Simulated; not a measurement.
# Cs2ZnSe: what a guessed cell relaxes into, part 4 of 4

Where does this trial cell of Cs2ZnSe go when cell and atoms are let free?

DFT PBE, scalar-relativistic, plane waves, PAW. The steps go on from the part before.

## Step 5: Changed: xc rpbe

Contents of input.yaml:

```yaml
crystal:
  lattice:
    - [5.2226069796, 0.0, 0.0]
    - [0.0, 7.2780043365, 0.0]
    - [0.0, 0.0, 9.4892461039]
  atoms:
    - { symbol: Cs, position: [0.5, 0.0, 0.7785330958] }
    - { symbol: Cs, position: [0.5, 0.0, 0.2214669042] }
    - { symbol: Zn, position: [0.5, 0.5, 0.5] }
    - { symbol: Se, position: [0.0, 0.0, 0.0] }
basis:
  ecutwfc: 420
kpoints:
  mp_grid: { grid: [10, 8, 6] }
hamiltonian:
  xc: rpbe
scf:
  occupations: { method: gaussian, width: 0.1 }
output:
  forces: true
  eigenvalues: true
  stress: true
```

Command:

```bash
> dft run input.yaml --threads 1 --pin off --max-ram 2048MiB --backend cpu --events-out ev --progress --plain --runs-dir out
```

Standard output, cut to the lines that bear on the results:

```text
Warning: RAYON_NUM_THREADS=1 ignored (pool sized by the plan → 1); use --threads N
[...]
Pseudopotentials: kind: paw
Pseudopotential: Cs, paw, valence charge 9, recommended cutoff 420 eV (normal), Cs.paw
Pseudopotential: Zn, paw, valence charge 12, recommended cutoff 420 eV (normal), Zn.paw
Pseudopotential: Se, paw, valence charge 16, recommended cutoff 420 eV (normal), Se.paw
Functional definition: RPBE
[...]
Crystal: 4 atoms, lattice volume = 360.688 Å³
[...]
  atom   1  Cs     0.00000000     0.00000000    -0.08085763
  atom   2  Cs     0.00000000     0.00000000     0.08085763
  atom   3  Zn     0.00000000     0.00000000     0.00000000
  atom   4  Se     0.00000000     0.00000000     0.00000000
[...]
--- Stress (GPa, compression-positive) ---
        0.372871       0.000000       0.000000
        0.000000       0.194512       0.000000
        0.000000       0.000000       0.315341
  P = ⅓ Tr σ = 0.2942 GPa (2.942 kbar)
--- Band table (eV; the first three rows and the last of 120) ---
[... band rows left out ...]
[...]
```

Run time: 73 s. Hardware: 1 thread of Arm Neoverse V1, shared host; peak memory 1.1 GiB.

| run | ending | energy change | pressure (GPa) | gap (eV) | force (eV/Å) | cycles | time |
| --- | --- | --- | --- | --- | --- | --- | --- |
| step 4 | converged | - | 0.0 | 0.26 | 0.01 | - | 20 min |
| variant | converged | not comparable | 0.3 | 0.32 | 0.08 | 9 | 73 s |

After a change of functional the difference of the totals has no physical meaning; the gap on the mesh goes from 0.26 to 0.32 eV and the largest force goes from 0.01 to 0.08 eV/Å.

## Step 6: Relaxing again on a mesh for the new cell

Contents of input.yaml:

```yaml
crystal:
  lattice:
    - [5.2226069796, 0.0, 0.0]
    - [0.0, 7.2780043365, 0.0]
    - [0.0, 0.0, 9.4892461039]
  atoms:
    - { symbol: Cs, position: [0.5, 0.0, 0.7785330958] }
    - { symbol: Cs, position: [0.5, 0.0, 0.2214669042] }
    - { symbol: Zn, position: [0.5, 0.5, 0.5] }
    - { symbol: Se, position: [0.0, 0.0, 0.0] }
basis:
  ecutwfc: 420
kpoints:
  mp_grid: { grid: [8, 6, 4] }
hamiltonian:
  xc: pbe
scf:
  occupations: { method: gaussian, width: 0.01 }
output:
  forces: true
  stress: true
  eigenvalues: true
  write_density: true
  write_potential: true
  elf: true
  volumetric_format: npy
relax:
  adjacent_minimum: "off"
  f_tol: 0.01
  max_steps: 80
  cell: { stress_tol: 0.05 }
```

Command:

```bash
> dft run input.yaml --threads 1 --pin off --max-ram 2048MiB --backend cpu --events-out ev --progress --plain --runs-dir out
```

Standard output, cut to the lines that bear on the results:

```text
Warning: RAYON_NUM_THREADS=1 ignored (pool sized by the plan → 1); use --threads N
[...]
[... 5 set-up lines as earlier in the session ...]
[...]
Crystal: 4 atoms, lattice volume = 360.688 Å³
Basis set: ecut = 420 eV, 7007 PW (Γ), exchange–correlation on 72×100×128 points (8 copies of the dense FFT grid, shifted against one another)
[...]
WARN: The input density's exchange-correlation potential varies sharply where the density is thin. Do not read a vacuum level from v_tot or v_xc, or from such a field of the output density. On a cell that repeats whose density bears no net charge and no dipole along the vacuum's axis use [...]
  P = ⅓ Tr σ = 0.0028 GPa (0.028 kbar)
--- Band table (eV; the first three rows and the last of 60) ---
[... band rows left out ...]
[...]
--- Relaxed structure (1 steps of the walk, 1 accepted, 1 SCFs on fresh bases) ---
  F+E_penalty+E_count = -20130.77059977 eV   max|allowed force component| = 7.144e-3 eV/Å   (the final SCF, on the basis selected at the relaxed cell)
  cell:  # Å, volume = 360.6877 Å³
    - [5.2226069796, 0.0, 0.0]
    - [0.0, 7.2780043365, 0.0]
    - [0.0, 0.0, 9.4892461039]
  atoms:
    - { symbol: Cs, position: [0.5, 0.0, 0.7785330958] }
    - { symbol: Cs, position: [0.5, 0.0, 0.22146690419999998] }
    - { symbol: Zn, position: [0.5, 0.5, 0.5] }
    - { symbol: Se, position: [0.0, 0.0, 0.0] }
```

Wall time 95 s (1 thread of Arm Neoverse V1, shared host); peak memory 0.83 GiB.

The steps of the relaxation:

```
step  E - E(step 1) (eV/cell)  largest force component (eV/Å)  pressure (GPa)  volume (Å³)
   1                   0.0000                          0.0071            0.00       360.69
   2                   0.0000                          0.0071            0.00       360.69
```

Step 1 is the start. Step 2 repeats the geometry before it on a plane-wave basis chosen anew for that cell, so its energy need not be comparable with the rows above.

|  | before | after | change |
| --- | --- | --- | --- |
| a (Å) | 5.223 | 5.223 | 0.0 % |
| b (Å) | 7.278 | 7.278 | 0.0 % |
| c (Å) | 9.489 | 9.489 | 0.0 % |
| volume (Å³/atom) | 90.17 | 90.17 | 0.0 % |
| shortest distance (Å) | 3.352 | 3.352 | 0.0 % |
| space group (0.01 Å) | Pmmm | Pmmm | same |

The run keeps the 8 symmetry operations of the start, so it could not have lowered the symmetry.

Density in a lattice plane of the grid's cell (edges 5.22 and 9.49 Å, at 0.000 of the third edge), which holds Cs and Se.

Ten even steps from '0' (0.00 e/Å³) to '9' (45.31 e/Å³):
```
10000000000000
00000000000000
00000000000000
00000000000000
00000000000000
00000000000000
00000000000000
00000000000000
00000000000000
00000000000000
00000000000000
00000000000000
00000000000000
00000000000000
00000000000000
00000000000000
00000000000000
00000000000000
10000000000000
93000000000003
```
Columns run along the first of these edges and rows up along the second, over one cell in 14 and 20 even steps from the bottom left corner. Atoms in the plane (fractional): Cs at (0.50, 0.78), Cs at (0.50, 0.22), Se at (0.00, 0.00).

ELF in the same plane.

Ten even steps from '0' (0.00) to '9' (0.89):
```
57884111114887
98841489841488
87314998994137
52028930398202
10059940499500
00048999998400
00026899986200
00002345432000
00000000000000
00000000000000
00000000000000
00002345432000
00026899986200
00048999998400
10059940499500
52028930398202
87314998994137
98841489841488
57884111114887
14887200027884
```
Columns run along the first of these edges and rows up along the second, over one cell in 14 and 20 even steps from the bottom left corner. Atoms in the plane (fractional): Cs at (0.50, 0.78), Cs at (0.50, 0.22), Se at (0.00, 0.00).

Both are smooth fields of the valence electrons: close to the nuclei they are not physical.

Outside the cores ELF peaks at 0.81 in the shell around Se, 0.9 Å from Se; 0.57 between the atoms, 1.8 Å from Zn; 0.54 beside Zn, off the lines to its neighbours, 1.7 Å from Zn.

## Step 7: Summary of results

What follows sums up all 4 parts. Changes of volume or cell count from the first structure of part 1.

| quantity | value |
| --- | --- |
| symmetry at the end (tolerance 0.02 Å) | space group Pmmm (No. 47) |
| conventional cell | a = 5.223 Å, b = 7.278 Å, c = 9.489 Å, α = 90.00°, β = 90.00°, γ = 90.00° |
| volume | 90.17 Å³/atom |
| energy over the elements | -0.28 eV/atom |
| gap on the mesh | 0.26 eV |

The space group Pmmm (No. 47) is kept, and the volume per atom grows by 139.6 % from the first guess. A negative formation energy is needed for stability but isn't enough; other structures and compounds were not set against it here. No finished test with a distortion of lower symmetry is shown, so the end may be a saddle point.

Counted by bands, a gap of 0.02 eV stays open on the mesh in one run that reads as metallic: the smearing reaches across it.
